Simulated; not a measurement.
# CdSe: single points about a listed cell, part 2 of 2

Aim: see how energy, forces, stress and gap of CdSe answer to moves of single atoms, further strains and shifts, swapped elements, distortions that keep the symmetry. Nothing is relaxed unless a step says so.

DFT PBE, scalar-relativistic, plane waves, PAW.

## (7) A single atom displaced

What differs from the listed cell: atom 2 (Se) moved by 0.37 Å.

File input.yaml:

```yaml
crystal:
  lattice:
    - [0.0, 2.873958, 2.873958]
    - [2.873958, 0.0, 2.873958]
    - [2.873958, 2.873958, 0.0]
  atoms:
    - { symbol: Cd, position: [0.0, 0.0, 0.0] }
    - { symbol: Se, position: [0.5554322645, 0.4104962564, 0.5688110265] }
basis:
  ecutwfc: 420
kpoints:
  mp_grid: { grid: [12, 12, 12] }
hamiltonian:
  xc: pbe
scf:
  occupations: { method: gaussian, width: 0.1 }
output:
  forces: true
  stress: true
  eigenvalues: true
  populations: true
```

Launch:

```console
$ dft run input.yaml --threads 1 --pin off --max-ram 1331MiB --backend cpu --events-out ev --progress --plain --runs-dir out
```

The log of the run:

```text
Warning: RAYON_NUM_THREADS=1 ignored (pool sized by the plan → 1); use --threads N
Engine: dft, x86_64-unknown-linux-gnu
Pseudopotentials: kind: paw
Pseudopotential: Cd, paw, valence charge 20, recommended cutoff 420 eV (normal), Cd.paw
Pseudopotential: Se, paw, valence charge 16, recommended cutoff 420 eV (normal), Se.paw
Functional definition: PBE
  parameter kappa = 0.804
  parameter beta = 0.06672455060314922
  exchange = pbe_x(kappa = kappa, mu = beta*pi^2/3)
  correlation = pbe_c(beta = beta)
Crystal: 2 atoms, lattice volume = 47.476 Å³
Basis set: ecut = 420 eV, 941 PW (Γ), exchange–correlation on 60×60×60 points (8 copies of the dense FFT grid, shifted against one another)
Bands: 22, of which v1, the nominal top of the filled ones, is band 18 counted from 1 (17 counted from 0)
Symmetry: 1 space group operations
Space group: P1 (ITA 1), of the structure as read, at distance tolerance 3.6e-5 Å
k-points: 868 of 1728 (time reversal used)
Non-local potential: Cd, projectors of the file, l = 0: 3, l = 1: 2, l = 2: 2, l = 3: 1
Non-local potential: Se, projectors of the file, l = 0: 2, l = 1: 2, l = 2: 3, l = 3: 1
PAW form: soft (Blöchl's): semilocal exchange-correlation on the pseudo side does not see the compensation charge
PAW one-centre angular grid: Cd, 590 points (default); XC on 64 Gauss nodes
PAW one-centre angular grid: Se, 590 points (default); XC on 64 Gauss nodes
Initial density: superposition of atomic densities (neutral atoms: chi_scale 0, normalization atom), corrected by the library's trained network
Initial wavefunctions: pseudopotential atomic-orbital guess
Functional: x = pbe(κ = 0.804, μ = 0.2195149727645171), c = pbe(β = 0.06672455060314922)
SCF iter   1: F=—  HF=-13724.381079 eV  |F-HF|=—  |Δ(HF+E_count)|=         —  Δρ=9.52e-4  dr2=3.34e-4  ethr=1.77e-3  ⟨swp⟩=5.4  Hψ=78501  notcnv=0
preconditioner: auto → none  [insulator: Δε(μ)=0.209 eV  Ē_g=12.258 eV  σ=0.100 eV  W_gap=0.81  n_scr=14 (ndim 8)  ℏωp=22.9 eV  f_vac=0.036  D(μ)=0.10/eV (n_scr^D=0)  ε∞_Penn≈4.5]
SCF iter   2: F=—  HF=-13724.382199 eV  |F-HF|=—  |Δ(HF+E_count)|=   1.12e-3  Δρ=4.02e-4  dr2=6.40e-5  ethr=9.29e-7  ⟨swp⟩=2.9  Hψ=42835  notcnv=0
SCF iter   3: F=—  HF=-13724.382278 eV  |F-HF|=—  |Δ(HF+E_count)|=   7.90e-5  Δρ=1.53e-4  dr2=1.43e-5  ethr=1.78e-7  ⟨swp⟩=2.0  Hψ=28172  notcnv=0
SCF iter   4: F=—  HF=-13724.382279 eV  |F-HF|=—  |Δ(HF+E_count)|=   1.38e-6  Δρ=5.06e-5  dr2=9.20e-7  ethr=3.96e-8  ⟨swp⟩=2.0  Hψ=31251  notcnv=0
SCF iter   5: F=—  HF=-13724.382280 eV  |F-HF|=—  |Δ(HF+E_count)|=   6.97e-7  Δρ=1.57e-5  dr2=1.04e-7  ethr=2.56e-9  ⟨swp⟩=2.0  Hψ=32998  notcnv=0
```

It took 2.3 min on 1 thread of an x86-64 CPU, shared host.

It was stopped at the time limit.

## (8) A change within the space group

Against the listed cell: strain xx, yy, zz, yz, xz, xy = +3.9, +3.9, +3.9, +0.0, +0.0, +0.0 %.

File input.yaml:

```yaml
crystal:
  lattice:
    - [0.0, 2.9860136224, 2.9860136224]
    - [2.9860136224, 0.0, 2.9860136224]
    - [2.9860136224, 2.9860136224, 0.0]
  atoms:
    - { symbol: Cd, position: [0.0, 0.0, 0.0] }
    - { symbol: Se, position: [0.5, 0.5, 0.5] }
basis:
  ecutwfc: 420
kpoints:
  mp_grid: { grid: [12, 12, 12] }
hamiltonian:
  xc: pbe
scf:
  occupations: { method: gaussian, width: 0.1 }
output:
  forces: true
  stress: true
  eigenvalues: true
```

Launch:

```console
$ dft run input.yaml --threads 1 --pin off --max-ram 1331MiB --backend cpu --events-out ev --progress --plain --runs-dir out
```

The log of the run, shortened:

```text
Warning: RAYON_NUM_THREADS=1 ignored (pool sized by the plan → 1); use --threads N
[...]
Pseudopotentials: kind: paw
Pseudopotential: Cd, paw, valence charge 20, recommended cutoff 420 eV (normal), Cd.paw
Pseudopotential: Se, paw, valence charge 16, recommended cutoff 420 eV (normal), Se.paw
Functional definition: PBE
[...]
Crystal: 2 atoms, lattice volume = 53.248 Å³
Basis set: ecut = 420 eV, 1037 PW (Γ), exchange–correlation on 60×60×60 points (8 copies of the dense FFT grid, shifted against one another)
Bands: 22, of which v1, the nominal top of the filled ones, is band 18 counted from 1 (17 counted from 0)
Symmetry: 48 space group operations
Space group: Fm-3m (ITA 225), of the structure as read, at distance tolerance 3.8e-5 Å
k-points: 72 of 1728
[...]
SCF iter   1: F=—  HF=-13724.387585 eV  |F-HF|=—  |Δ(HF+E_count)|=         —  Δρ=8.08e-4  dr2=4.53e-4  ethr=1.77e-3  ⟨swp⟩=5.4  Hψ=6405  notcnv=0
[...]
SCF iter   6: F=-13724.388357 eV  HF=-13724.388356 eV  |F-HF|=1.26e-7  |Δ(HF+E_count)|=   4.51e-8  Δρ=1.19e-5  dr2=5.62e-8  ethr=2.78e-10  ⟨swp⟩=3.0  Hψ=6683  notcnv=0
[...]
SCF converged after 6 iterations
Free energy (F): -13724.388357 eV
[...]
E sigma→0 (E₀):  -13724.386721 eV
Entropy (-TS):   -0.003271 eV (-1.636 meV/atom)
Fermi energy:    8.258991 eV
[...]
--- Forces (eV/Å), atoms counted from 1 ---
  atom   1  Cd    -0.00000000     0.00000000     0.00000000
  atom   2  Se     0.00000000    -0.00000000     0.00000000
[...]
--- Stress (GPa, compression-positive) ---
       -5.404025      -0.000000      -0.000000
       -0.000000      -5.404025      -0.000000
        0.000000       0.000000      -5.404025
  P = ⅓ Tr σ = -5.4040 GPa (-54.040 kbar)
--- Band table (eV; the first three rows and the last of 72) ---
  k-point 0: bands = ["-93.5790", "-54.6471", "-54.6471", "-54.6471", "-38.3556", "-38.3556", "-38.3539", "-38.3539", "-38.3539", "-4.0362", "0.4913", "0.4913", "0.5034", "0.5034", "0.5034", "7.7735", "7.7735", "7.7735", "7.9323", "16.7996", "16.7996", "16.7996"]
[...]
```

Run time: 7.8 s. Hardware: 1 thread of an x86-64 CPU, shared host; peak memory 0.39 GiB.

## (9) Substitution of an element, cell strained: Se → S, first probe

Against the listed cell: S takes all sites of Se, and lengths are scaled by 0.966 as a first guess of the size; strain xx, yy, zz, yz, xz, xy = +2.5, +2.5, +2.5, +0.0, +0.0, +0.0 %.

File input.yaml:

```yaml
crystal:
  lattice:
    - [0.0, 2.8452151541, 2.8452151541]
    - [2.8452151541, 0.0, 2.8452151541]
    - [2.8452151541, 2.8452151541, 0.0]
  atoms:
    - { symbol: Cd, position: [0.0, 0.0, 0.0] }
    - { symbol: S, position: [0.5, 0.5, 0.5] }
basis:
  ecutwfc: 420
kpoints:
  mp_grid: { grid: [6, 6, 6] }
hamiltonian:
  xc: pbe
scf:
  occupations: { method: gaussian, width: 0.1 }
output:
  forces: true
  stress: true
  eigenvalues: true
```

Launch:

```console
$ dft run input.yaml --threads 1 --pin off --max-ram 1331MiB --backend cpu --events-out ev --progress --plain --runs-dir out
```

The log of the run, shortened:

```text
[...]
SCF converged after 6 iterations
Free energy (F): -9157.459555 eV
[...]
E sigma→0 (E₀):  -9157.459145 eV
Entropy (-TS):   -0.000821 eV (-0.410 meV/atom)
Fermi energy:    8.005086 eV
[...]
--- Forces (eV/Å), atoms counted from 1 ---
  atom   1  Cd    -0.00000000     0.00000000    -0.00000000
  atom   2  S      0.00000000    -0.00000000    -0.00000000
[...]
--- Stress (GPa, compression-positive) ---
       -5.882086       0.000000      -0.000000
       -0.000000      -5.882086      -0.000000
        0.000000       0.000000      -5.882086
  P = ⅓ Tr σ = -5.8821 GPa (-58.821 kbar)
--- Band table (eV; the first three rows and the last of 16) ---
  k-point 0: bands = ["-93.6106", "-54.6826", "-54.6826", "-54.6826", "-4.1864", "0.4279", "0.4279", "0.4279", "0.4304", "0.4304", "7.3324", "7.3324", "7.3324", "8.2975", "16.9998", "16.9998", "16.9998"]
[...]
```

Run time: 2.1 s. Hardware: 1 thread of an x86-64 CPU, shared host; peak memory 0.31 GiB.

## (10) One element swapped, cell strained: Se → S

input.yaml: that of step 9 with these lines changed.

```diff
@@ -11,3 +11,3 @@
 kpoints:
-  mp_grid: { grid: [6, 6, 6] }
+  mp_grid: { grid: [12, 12, 12] }
 hamiltonian:
@@ -15,3 +15,3 @@
 scf:
-  occupations: { method: gaussian, width: 0.1 }
+  occupations: { method: gaussian, width: 0.01 }
 output:
@@ -20 +20,2 @@
   eigenvalues: true
+  populations: true
```

Launch:

```console
$ dft run input.yaml --threads 1 --pin off --max-ram 1331MiB --backend cpu --events-out ev --progress --plain --runs-dir out
```

The log of the run, shortened:

```text
Warning: RAYON_NUM_THREADS=1 ignored (pool sized by the plan → 1); use --threads N
[...]
Pseudopotentials: kind: paw
Pseudopotential: Cd, paw, valence charge 20, recommended cutoff 420 eV (normal), Cd.paw
Pseudopotential: S, paw, valence charge 6, recommended cutoff 420 eV (normal), S.paw
Functional definition: PBE
[...]
Crystal: 2 atoms, lattice volume = 46.065 Å³
Basis set: ecut = 420 eV, 893 PW (Γ), exchange–correlation on 54×54×54 points (8 copies of the dense FFT grid, shifted against one another)
Bands: 17, of which v1, the nominal top of the filled ones, is band 13 counted from 1 (12 counted from 0)
Symmetry: 48 space group operations
Space group: Fm-3m (ITA 225), of the structure as read, at distance tolerance 3.6e-5 Å
k-points: 72 of 1728
[...]
SCF iter   1: F=—  HF=-9157.464983 eV  |F-HF|=—  |Δ(HF+E_count)|=         —  Δρ=7.68e-4  dr2=3.17e-4  ethr=1.77e-3  ⟨swp⟩=5.0  Hψ=5982  notcnv=0
[...]
SCF iter   6: F=-9157.465925 eV  HF=-9157.465925 eV  |F-HF|=7.77e-9  |Δ(HF+E_count)|=   7.76e-8  Δρ=3.81e-6  dr2=1.13e-8  ethr=3.85e-10  ⟨swp⟩=5.0  Hψ=4880  notcnv=0
[...]
SCF converged after 6 iterations
Free energy (F): -9157.465925 eV
[...]
E sigma→0 (E₀):  -9157.465925 eV
Fermi energy:    7.986133 eV
[...]
--- Forces (eV/Å), atoms counted from 1 ---
  atom   1  Cd    -0.00000000     0.00000000    -0.00000000
  atom   2  S      0.00000000    -0.00000000    -0.00000000
[...]
--- Stress (GPa, compression-positive) ---
       -5.891382       0.000000      -0.000000
        0.000000      -5.891382       0.000000
       -0.000000       0.000000      -5.891382
  P = ⅓ Tr σ = -5.8914 GPa (-58.914 kbar)
--- Band table (eV; the first three rows and the last of 72) ---
  k-point 0: bands = ["-93.6083", "-54.6803", "-54.6803", "-54.6803", "-4.1907", "0.4302", "0.4302", "0.4302", "0.4324", "0.4324", "7.3282", "7.3282", "7.3282", "8.2960", "16.9982", "16.9982", "16.9982"]
[...]
--- Löwdin populations: 2 sites ---
  site symbol       q [e]
     0     Cd     18.7685
     1      S      7.0603
  spilling = 0.006584 (of n_electrons = 26.000000)
```

It took 7.1 s on 1 thread of an x86-64 CPU, shared host; peak memory 0.35 GiB.

By site:

| atom | Löwdin electrons |
| --- | --- |
| Cd1 | 18.77 |
| S2 | 7.06 |

The Löwdin counts miss 0.17 of the 26 electrons, which the atomic orbitals do not span, so they are no charges.

## (11) Results

This closing draws on all 2 parts.

```
step                                        case  energy (meV/atom)  pressure (GPa)  largest force (eV/Å)  gap on the mesh (eV)
   3  one element swapped, cell strained: Se → O                n/a           -11.2                  0.00                  0.00
   4                              one atom moved               +0.0            -0.3                  0.05                  0.00
   5        a distortion that keeps the symmetry              +18.7             4.5                  0.00                  0.00
   6                              one atom moved              +16.3             0.8                  0.38                  0.00
   7                     a single atom displaced            timeout                                                            
   8             a change within the space group              +56.6            -5.4                  0.00                  0.00
  10  one element swapped, cell strained: Se → S                n/a            -5.9                  0.00                  0.22
```

Energies are counted from step 4, with the smearing taken to zero. Other atoms or functionals have another zero of energy (n/a). A gap of 0.00 means none on the mesh at this level.

Among the distorted cells of the listed formula and level the largest force, 0.38 eV/Å, comes in step 6, shared by 2 atoms. The pressure is 4.5 GPa in the smallest cell and -5.4 GPa in the largest; between them shape and moved atoms count too. The distorted cells of the listed formula and level show no gap on the mesh. Spin polarisation is off in the runs that give these values; a magnetic solution could lie lower.
